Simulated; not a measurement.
# AlGaH (doublet): one geometry, many settings at distance Al1–H3 = 1.935 Å

Aim: run AlGaH (doublet) at one geometry under a spread of methods and options, and see what each costs and gives.

Computed with an electronic-structure code, Gaussian basis. Level: the settings change from run to run.

21 further runs of the same task are left out: 2 for a known fault of the program, 15 that didn't finish, 4 set aside as unsound or not needed.

### 1 The geometry

The geometry derives from a PBE0/def2-TZVP stationary point (not a proven minimum). One bond is set to the value named and the two fragments are kept rigid. No spin-orbit coupling is included. The filled d shell of Ga may be among the frozen orbitals whatever the setting's name suggests; the logs give the count.

3 atoms, charge 0, spin multiplicity 2.

Atoms are counted from 1 here; the program's logs count them from 0.

Bond lengths: Al1–Ga2 2.671 Å, Al1–H3 1.935 Å. Angles: Ga2–Al1–H3 180.0°.

Coordinates:

```
Al    0.0000    0.0000    0.2452
Ga    0.0000    0.0000   -2.4253
H     0.0000    0.0000    2.1802
```

### 2 NEVPT4(SD)(1,5)/6-31G

Contents of in.yaml:

```yaml
crystal:
  periodic: [false, false, false]
  atoms:
    - {symbol: Al, position_ang: [0.000000, 0.000000, 0.245167]}
    - {symbol: Ga, position_ang: [0.000000, 0.000000, -2.425333]}
    - {symbol: H, position_ang: [0.000000, 0.000000, 2.180167]}
basis:
  gaussian: {orbitals: 6-31G}
magnetization: {spin_polarized: false, initial_magnetization: 1}
correlation: {method: fic_nevpt4_sd, electrons: outside_noble_gas, active_space: {window: {electrons: 1, orbitals: 5}}}
```

Launch:

```
> dft run in.yaml --threads 1 --pin off --events-out ev --progress --plain --max-ram 2393MiB
```

Output:

```text
Functional definition: HF
  name "HF"
  cite "Fock, Z. Phys. 61, 126 (1930) doi:10.1007/BF01340294"
  parent pbe
  exchange = exact_x
  correlation = 0
420 factors; integrals over basis functions are off by at most 2.1e-4 eV
mean field evaluation 1: about -58920.7597 eV, gradient 7.6e0 eV
mean field evaluation 2: about -58920.7692 eV, gradient 7.6e0 eV
mean field evaluation 4: about -58921.3794 eV, gradient 1.4e0 eV
mean field evaluation 8: about -58921.3987 eV, gradient 2.7e-1 eV
mean field evaluation 16: about -58921.2745 eV, gradient 2.4e0 eV
mean field evaluation 32: about -58920.5259 eV, gradient 4.0e0 eV
mean field -58921.40608139 eV, -2165.3217351275 hartree, gradient 2.0e-6 eV, S^2 0.750000; 4 other end points of the search recorded, 0 dependent functions left out
reference -58921.40608139 eV, -2165.3217351275 hartree; 23, 22 occupied and 21, 22 virtual orbitals, 420 factors
state -58921.40608139 eV, -2165.3217351275 hartree
state -58921.40608139 eV, -2165.3217351275 hartree; corrected -58923.70682195 eV, -2165.4062857838 hartree
WARN: 4 active orbitals are nearly empty or full. The corrections depend on them more than the energy does, and are more stable in an active space without them
Total energy: -58923.70682195 eV, -2165.4062857838 hartree
```

Wall time 1.6 s (1 thread of Arm Neoverse V2, shared host).

From the report: 2 determinants; active occupations 1.00, 0.00, 0.00, 0.00, 0.00. The report marks this result as in doubt.

### 3 CISD/def2-mTZVP

Contents of in.yaml:

```yaml
crystal:
  periodic: [false, false, false]
  atoms:
    - {symbol: Al, position_ang: [0.000000, 0.000000, 0.245167]}
    - {symbol: Ga, position_ang: [0.000000, 0.000000, -2.425333]}
    - {symbol: H, position_ang: [0.000000, 0.000000, 2.180167]}
basis:
  gaussian: {orbitals: def2-mTZVP}
magnetization: {spin_polarized: false, initial_magnetization: 1}
correlation: {active_space: {ras: {orbitals: [3, 1, 38], electrons: 7, max_holes: 2, max_particles: 2}, fixed_orbitals: true}}
scf: {lower_state_search: full}
```

Same command.

Output:

```text
Functional definition: HF
  name "HF"
  cite "Fock, Z. Phys. 61, 126 (1930) doi:10.1007/BF01340294"
  parent pbe
  exchange = exact_x
  correlation = 0
558 factors; integrals over basis functions are off by at most 6.2e-4 eV
mean field evaluation 1: about -58930.1153 eV, gradient 8.3e0 eV
mean field evaluation 2: about -58930.1533 eV, gradient 8.4e0 eV
mean field evaluation 4: about -58930.8687 eV, gradient 2.0e0 eV
mean field evaluation 8: about -58930.8942 eV, gradient 2.5e-1 eV
mean field evaluation 16: about -58930.7816 eV, gradient 2.7e0 eV
mean field evaluation 32: about -58929.7384 eV, gradient 5.5e0 eV
mean field evaluation 64: about -58928.8096 eV, gradient 8.9e-2 eV
mean field evaluation 96: about -58928.1314 eV, gradient 8.9e0 eV
mean field evaluation 128: about -58928.8016 eV, gradient 3.3e-1 eV
mean field evaluation 160: about -58930.8993 eV, gradient 2.7e-2 eV
mean field evaluation 192: about -58930.8980 eV, gradient 1.8e-1 eV
mean field -58930.89928957 eV, -2165.6706040936 hartree, gradient 2.1e-6 eV, S^2 0.750000; 10 other end points of the search recorded, 0 dependent functions left out
reference -58930.89928957 eV, -2165.6706040936 hartree; 23, 22 occupied and 38, 39 virtual orbitals, 558 factors
state -58933.90275705 eV, -2165.7809794875 hartree
Total energy: -58933.90275705 eV, -2165.7809794875 hartree
```

It took 2.8 s on 1 thread of Arm Neoverse V2, shared host.

From the report: 10,842 determinants.

### 4 MP2 on ROHF/6-31G

Contents of in.yaml:

```yaml
crystal:
  periodic: [false, false, false]
  atoms:
    - {symbol: Al, position_ang: [0.000000, 0.000000, 0.245167]}
    - {symbol: Ga, position_ang: [0.000000, 0.000000, -2.425333]}
    - {symbol: H, position_ang: [0.000000, 0.000000, 2.180167]}
basis:
  gaussian: {orbitals: 6-31G}
magnetization: {spin_polarized: false, initial_magnetization: 1}
correlation: {method: mp2, electrons: outside_noble_gas}
accuracy: high
output: {forces: true}
```

The command is unchanged.

Output:

```text
Functional definition: HF
  name "HF"
  cite "Fock, Z. Phys. 61, 126 (1930) doi:10.1007/BF01340294"
  parent pbe
  exchange = exact_x
  correlation = 0
730 factors; integrals over basis functions are off by at most 1.4e-8 eV
mean field evaluation 1: about -58920.7475 eV, gradient 7.6e0 eV
mean field evaluation 2: about -58920.7671 eV, gradient 7.6e0 eV
mean field evaluation 4: about -58921.3799 eV, gradient 1.4e0 eV
mean field evaluation 8: about -58921.3988 eV, gradient 2.7e-1 eV
mean field evaluation 16: about -58921.4061 eV, gradient 6.3e-8 eV
mean field evaluation 32: about -58921.3877 eV, gradient 6.1e-1 eV
mean field -58921.40614505 eV, -2165.3217374669 hartree, gradient 6.3e-8 eV, S^2 0.750000; 4 other end points of the search recorded, 0 dependent functions left out
mean field evaluation 64: about -58921.4036 eV, gradient 2.9e-1 eV
mean field evaluation 96: about -58921.4251 eV, gradient 2.2e-1 eV
19 core orbitals not correlated: weight in the atoms' cores, before any rotation towards them, 0.999 or more for the frozen orbitals, at most 0.000 for the correlated occupied ones
reference -58921.40614505 eV, -2165.3217374669 hartree; 4, 3 occupied and 21, 22 virtual orbitals, 730 factors
second order -1.60400943 eV of doubles, -0.00896073 eV of singles
the calculation of the forces begins
Total energy: -58923.01911520 eV, -2165.3810130269 hartree
Atom 0 at     0.000000     0.000000     0.245167 Å, force     0.000000    -0.000000     2.335491 eV/Å
Atom 1 at     0.000000     0.000000    -2.425333 Å, force    -0.000000     0.000000    -0.551832 eV/Å
Atom 2 at     0.000000     0.000000     2.180167 Å, force    -0.000000     0.000000    -1.783659 eV/Å
Dipole moment:     0.000000    -0.000000    -0.276098 e Å
```

Run time: 2.5 s. Hardware: 1 thread of Arm Neoverse V2, shared host.

### 5 CASCI(3,8)/6-31G

Edit in.yaml of step 4 so:

```diff
@@ -9,4 +9,4 @@
 magnetization: {spin_polarized: false, initial_magnetization: 1}
-correlation: {method: mp2, electrons: outside_noble_gas}
-accuracy: high
+correlation: {active_space: {window: {electrons: 3, orbitals: 8}, fixed_orbitals: true}}
+scf: {lower_state_search: full}
 output: {forces: true}
```

Same command.

Output:

```text
Functional definition: HF
  name "HF"
  cite "Fock, Z. Phys. 61, 126 (1930) doi:10.1007/BF01340294"
  parent pbe
  exchange = exact_x
  correlation = 0
420 factors; integrals over basis functions are off by at most 2.1e-4 eV
mean field evaluation 1: about -58920.7597 eV, gradient 7.6e0 eV
mean field evaluation 2: about -58920.7692 eV, gradient 7.6e0 eV
mean field evaluation 4: about -58921.3794 eV, gradient 1.4e0 eV
mean field evaluation 8: about -58921.3987 eV, gradient 2.7e-1 eV
mean field evaluation 16: about -58921.2745 eV, gradient 2.4e0 eV
mean field evaluation 32: about -58920.5259 eV, gradient 4.0e0 eV
mean field evaluation 64: about -58921.4044 eV, gradient 2.3e-1 eV
mean field evaluation 96: about -58905.6008 eV, gradient 6.2e1 eV
mean field evaluation 128: about -58917.0042 eV, gradient 1.5e1 eV
mean field evaluation 160: about -58921.0086 eV, gradient 5.0e0 eV
mean field -58921.40608171 eV, -2165.3217351395 hartree, gradient 2.2e-6 eV, S^2 0.750000; 15 other end points of the search recorded, 0 dependent functions left out
reference -58921.40608171 eV, -2165.3217351395 hartree; 23, 22 occupied and 21, 22 virtual orbitals, 420 factors
state -58921.78314160 eV, -2165.3355918348 hartree
the calculation of the forces begins
mean field evaluation 192: about -58921.4061 eV, gradient 2.2e-6 eV
Total energy: -58921.78314160 eV, -2165.3355918348 hartree
Atom 0 at     0.000000     0.000000     0.245167 Å, force    -0.000000    -0.000000     2.501315 eV/Å
Atom 1 at     0.000000     0.000000    -2.425333 Å, force     0.000000     0.000000    -0.528363 eV/Å
Atom 2 at     0.000000     0.000000     2.180167 Å, force     0.000000     0.000000    -1.972952 eV/Å
Dipole moment:    -0.000000    -0.000000    -0.316538 e Å
```

It took 1.7 s on 1 thread of Arm Neoverse V2, shared host.

From the report: 112 determinants; active occupations 1.95, 0.98, 0.04, 0.02, 0.01, 0.00, 0.00, 0.00.

### 6 BCCD(T)/cc-pVDZ

Contents of in.yaml:

```yaml
crystal:
  periodic: [false, false, false]
  atoms:
    - {symbol: Al, position_ang: [0.000000, 0.000000, 0.245167]}
    - {symbol: Ga, position_ang: [0.000000, 0.000000, -2.425333]}
    - {symbol: H, position_ang: [0.000000, 0.000000, 2.180167]}
basis:
  gaussian: {orbitals: cc-pVDZ}
magnetization: {spin_polarized: true, initial_magnetization: 1}
hamiltonian: {xc: {name: PBE}}
correlation: {method: bccd_t, electrons: valence, diis_vectors: 1}
scf: {lower_state_search: light}
output: {forces: true}
```

Same command.

Output:

```text
Functional definition: PBE
  name "PBE"
  cite "Perdew, Burke & Ernzerhof, Phys. Rev. Lett. 77, 3865 (1996) doi:10.1103/PhysRevLett.77.3865"
  parent pbe
  parameter kappa = 0.804
  parameter beta = 0.06672455060314922
  exchange = pbe_x(kappa = kappa, mu = beta*pi^2/3)
  correlation = pbe_c(beta = beta)
548 factors; integrals over basis functions are off by at most 1.1e-3 eV
mean field evaluation 1: about -58975.7775 eV, gradient 8.7e0 eV
mean field evaluation 2: about -58975.7755 eV, gradient 8.7e0 eV
mean field evaluation 4: about -58976.1869 eV, gradient 4.7e0 eV
mean field evaluation 8: about -58976.5688 eV, gradient 6.2e-2 eV
mean field evaluation 16: about -58976.5688 eV, gradient 9.4e-6 eV
mean field evaluation 32: about -58975.0455 eV, gradient 3.6e-1 eV
mean field evaluation 64: about -58976.2424 eV, gradient 3.5e0 eV
mean field evaluation 96: about -58975.0955 eV, gradient 3.1e-1 eV
mean field evaluation 128: about -58976.5690 eV, gradient 5.3e-2 eV
mean field -58976.56884350 eV, -2167.3489292444 hartree, gradient 9.4e-6 eV, S^2 0.753658; 12 other end points of the search recorded, 0 dependent functions left out
14 core orbitals not correlated: weight in the atoms' cores, before any rotation towards them, 1.000 or more for the frozen orbitals, at most 0.000 for the correlated occupied ones
reference -58929.48720272 eV, -2165.6187108589 hartree; 9, 8 occupied and 27, 28 virtual orbitals, 548 factors
second order -3.47028969 eV of doubles, -0.52991765 eV of singles
cycle   1  -4.32883041 eV  change   -3.5e-1 eV  update   8.4e-2
cycle   2  -4.54709869 eV  change   -2.2e-1 eV  update   3.1e-2
cycle   3  -4.57874176 eV  change   -3.2e-2 eV  update   1.3e-2
cycle   4  -4.60152176 eV  change   -2.3e-2 eV  update   5.9e-3
cycle   5  -4.60218112 eV  change   -6.6e-4 eV  update   2.9e-3
cycle   6  -4.60577122 eV  change   -3.6e-3 eV  update   1.6e-3
cycle   7  -4.60616861 eV  change   -4.0e-4 eV  update   9.5e-4
cycle   8  -4.60705056 eV  change   -8.8e-4 eV  update   5.7e-4
cycle   9  -4.60706188 eV  change   -1.1e-5 eV  update   3.6e-4
cycle  10  -4.60725421 eV  change   -1.9e-4 eV  update   2.4e-4
cycle  11  -4.60725578 eV  change   -1.6e-6 eV  update   1.7e-4
cycle  12  -4.60731866 eV  change   -6.3e-5 eV  update   1.2e-4
cycle  13  -4.60731176 eV  change    6.9e-6 eV  update   8.1e-5
cycle  14  -4.60733057 eV  change   -1.9e-5 eV  update   5.8e-5
cycle  15  -4.60732732 eV  change    3.3e-6 eV  update   4.2e-5
cycle  16  -4.60733444 eV  change   -7.1e-6 eV  update   3.1e-5
cycle  17  -4.60733290 eV  change    1.5e-6 eV  update   2.2e-5
cycle  18  -4.60733590 eV  change   -3.0e-6 eV  update   1.6e-5
cycle  19  -4.60733523 eV  change    6.6e-7 eV  update   1.2e-5
cycle  20  -4.60733643 eV  change   -1.2e-6 eV  update   8.6e-6
cycle  21  -4.60733620 eV  change    2.2e-7 eV  update   6.4e-6
cycle  22  -4.60733681 eV  change   -6.0e-7 eV  update   4.6e-6
cycle  23  -4.60733675 eV  change    6.1e-8 eV  update   3.3e-6
cycle  24  -4.60733705 eV  change   -3.0e-7 eV  update   2.4e-6
cycle  25  -4.60733704 eV  change    8.9e-9 eV  update   1.8e-6
cycle  26  -4.60733715 eV  change   -1.1e-7 eV  update   1.3e-6
cycle  27  -4.60733713 eV  change    1.4e-8 eV  update   9.7e-7
cycle  28  -4.60733730 eV  change   -1.7e-7 eV  update   7.1e-7
cycle  29  -4.60733731 eV  change   -3.9e-9 eV  update   5.3e-7
cycle  30  -4.60733731 eV  change   9.7e-10 eV  update   3.9e-7
cycle  31  -4.60733728 eV  change    2.7e-8 eV  update   2.9e-7
perturbative correction -0.18332612 eV, -0.0067371106 hartree
the calculation of the forces begins
Total energy: -58934.27786612 eV, -2165.7947644916 hartree
Atom 0 at     0.000000     0.000000     0.245167 Å, force     0.000000    -0.000000     2.072359 eV/Å
Atom 1 at     0.000000     0.000000    -2.425333 Å, force    -0.000000    -0.000000    -0.207525 eV/Å
Atom 2 at     0.000000     0.000000     2.180167 Å, force    -0.000000     0.000000    -1.864834 eV/Å
Dipole moment:     0.000000     0.000000    -0.235795 e Å
```

Wall time 17 s (1 thread of Arm Neoverse V2, shared host).

From the report: ⟨S²⟩ of the determinant 0.754 (pure doublet: 0.75); correlation -4.7907 eV; largest double amplitude 0.10.

### 7 CCSDT on ROHF/6-31G

Contents of in.yaml:

```yaml
crystal:
  periodic: [false, false, false]
  atoms:
    - {symbol: Al, position_ang: [0.000000, 0.000000, 0.245167]}
    - {symbol: Ga, position_ang: [0.000000, 0.000000, -2.425333]}
    - {symbol: H, position_ang: [0.000000, 0.000000, 2.180167]}
basis:
  gaussian: {orbitals: 6-31G}
magnetization: {spin_polarized: false, initial_magnetization: 1}
correlation: {method: ccsdt, electrons: valence}
```

Launched as before.

Output:

```text
Functional definition: HF
  name "HF"
  cite "Fock, Z. Phys. 61, 126 (1930) doi:10.1007/BF01340294"
  parent pbe
  exchange = exact_x
  correlation = 0
723 factors; integrals over basis functions are off by at most 1.3e-7 eV
mean field evaluation 1: about -58920.7529 eV, gradient 7.6e0 eV
mean field evaluation 2: about -58920.7683 eV, gradient 7.6e0 eV
mean field evaluation 4: about -58921.3797 eV, gradient 1.4e0 eV
mean field evaluation 8: about -58921.3988 eV, gradient 2.7e-1 eV
mean field evaluation 16: about -58921.3037 eV, gradient 2.8e0 eV
mean field evaluation 32: about -58921.2744 eV, gradient 2.4e0 eV
mean field evaluation 64: about -58921.4060 eV, gradient 4.7e-2 eV
mean field evaluation 96: about -58919.1359 eV, gradient 4.6e-2 eV
mean field evaluation 128: about -58919.0922 eV, gradient 5.8e-3 eV
mean field evaluation 160: about -58919.0922 eV, gradient 9.2e-3 eV
mean field evaluation 192: about -58919.0587 eV, gradient 4.7e-1 eV
mean field evaluation 224: about -58919.0923 eV, gradient 3.6e-2 eV
mean field -58921.40614502 eV, -2165.3217374658 hartree, gradient 1.5e-6 eV, S^2 0.750000; 7 other end points of the search recorded, 0 dependent functions left out
mean field evaluation 256: about -58921.4048 eV, gradient 2.8e-1 eV
mean field evaluation 288: about -58921.4260 eV, gradient 1.3e-1 eV
determinant -58921.40614502 eV, -2165.3217374658 hartree, with singles and doubles -58927.94721203 eV, -2165.5621172450 hartree
determinant -58919.13573934 eV, -2165.2383015960 hartree, with singles and doubles -58925.86688372 eV, -2165.4856665897 hartree
determinant -58919.09223833 eV, -2165.2367029634 hartree, with singles and doubles -58926.12329475 eV, -2165.4950895213 hartree
determinant -58919.08483093 eV, -2165.2364307466 hartree, with singles and doubles -58925.85689302 eV, -2165.4852994380 hartree
14 core orbitals not correlated: weight in the atoms' cores, before any rotation towards them, 1.000 or more for the frozen orbitals, at most 0.000 for the correlated occupied ones
reference -58921.40614502 eV, -2165.3217374658 hartree; 9, 8 occupied and 21, 22 virtual orbitals, 723 factors
second order -6.21112553 eV of doubles, -0.00905631 eV of singles
cycle   1  -6.13804851 eV  change    8.2e-2 eV  update   9.4e-2
cycle   2  -6.63944501 eV  change   -5.0e-1 eV  update   4.8e-2
cycle   3  -6.68105774 eV  change   -4.2e-2 eV  update   2.3e-2
cycle   4  -6.67456048 eV  change    6.5e-3 eV  update   9.0e-3
cycle   5  -6.68707330 eV  change   -1.3e-2 eV  update   4.5e-3
cycle   6  -6.69058696 eV  change   -3.5e-3 eV  update   2.2e-3
cycle   7  -6.68886512 eV  change    1.7e-3 eV  update   1.1e-3
cycle   8  -6.68834122 eV  change    5.2e-4 eV  update   6.2e-4
cycle   9  -6.68878538 eV  change   -4.4e-4 eV  update   3.2e-4
cycle  10  -6.68884729 eV  change   -6.2e-5 eV  update   1.6e-4
cycle  11  -6.68874658 eV  change    1.0e-4 eV  update   8.8e-5
cycle  12  -6.68871909 eV  change    2.7e-5 eV  update   5.2e-5
cycle  13  -6.68874607 eV  change   -2.7e-5 eV  update   2.3e-5
cycle  14  -6.68872200 eV  change    2.4e-5 eV  update   1.4e-5
cycle  15  -6.68873733 eV  change   -1.5e-5 eV  update   8.0e-6
cycle  16  -6.68874459 eV  change   -7.3e-6 eV  update   4.5e-6
cycle  17  -6.68874462 eV  change   -3.1e-8 eV  update   3.0e-6
cycle  18  -6.68874517 eV  change   -5.5e-7 eV  update   1.5e-6
Total energy: -58928.09489019 eV, -2165.5675443171 hartree
```

Run time: 11 s. Hardware: 1 thread of Arm Neoverse V2, shared host.

From the report: correlation -6.6887 eV; T1 0.016; largest double amplitude 0.10.

(Part 1 of 2 ends here.)
